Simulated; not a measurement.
The system is Cu3O2.

```
CELL_PARAMETERS angstrom
-2.02298 2.02298 3.67362
2.02298 -2.02298 3.67362
2.02298 2.02298 -3.67362
ATOMIC_POSITIONS crystal
Cu 0.00000 0.00000 0.00000
Cu 0.75000 0.25000 0.50000
Cu 0.25000 0.75000 0.50000
O 0.50000 0.00000 0.50000
O 0.00000 0.50000 0.50000
```

The cell comes from a database or a generator and needn't be the stable form of this composition.

Base run:

```yaml
Program: an electronic-structure code
Functional: PBE
Potentials_or_basis: all-electron LAPW, scalar-relativistic
Cutoff: 462 eV
Density_cutoff: 1849 eV
Basis_error_allowed: 0.002 eV/atom
k_mesh: 9 × 9 × 9
Occupations: fermi-dirac, width 0.05 eV
Spin: no spin polarisation
```

Its results: pressure 0.7 GPa.

The run is repeated on the same cell with these changes: functional from PBE to LDA. What comes out?

Pressure -11.6 GPa.

LDA binds more tightly than PBE, so the same cell stands under less pressure.

Caveats: an odd number of electrons without spin polarisation forces a metal; a magnetic or distorted state may lie lower; the run has no spin polarisation.

Not every run made on this cell is shown here.

Wall times with 5 atoms in the input: LDA band structure, 28 s; PBE band structure, 29 s. They ran on 4 threads of Arm Neoverse V2. The times give a sense of scale, and aren't a controlled comparison. The hosts were shared, and the program was a development build.
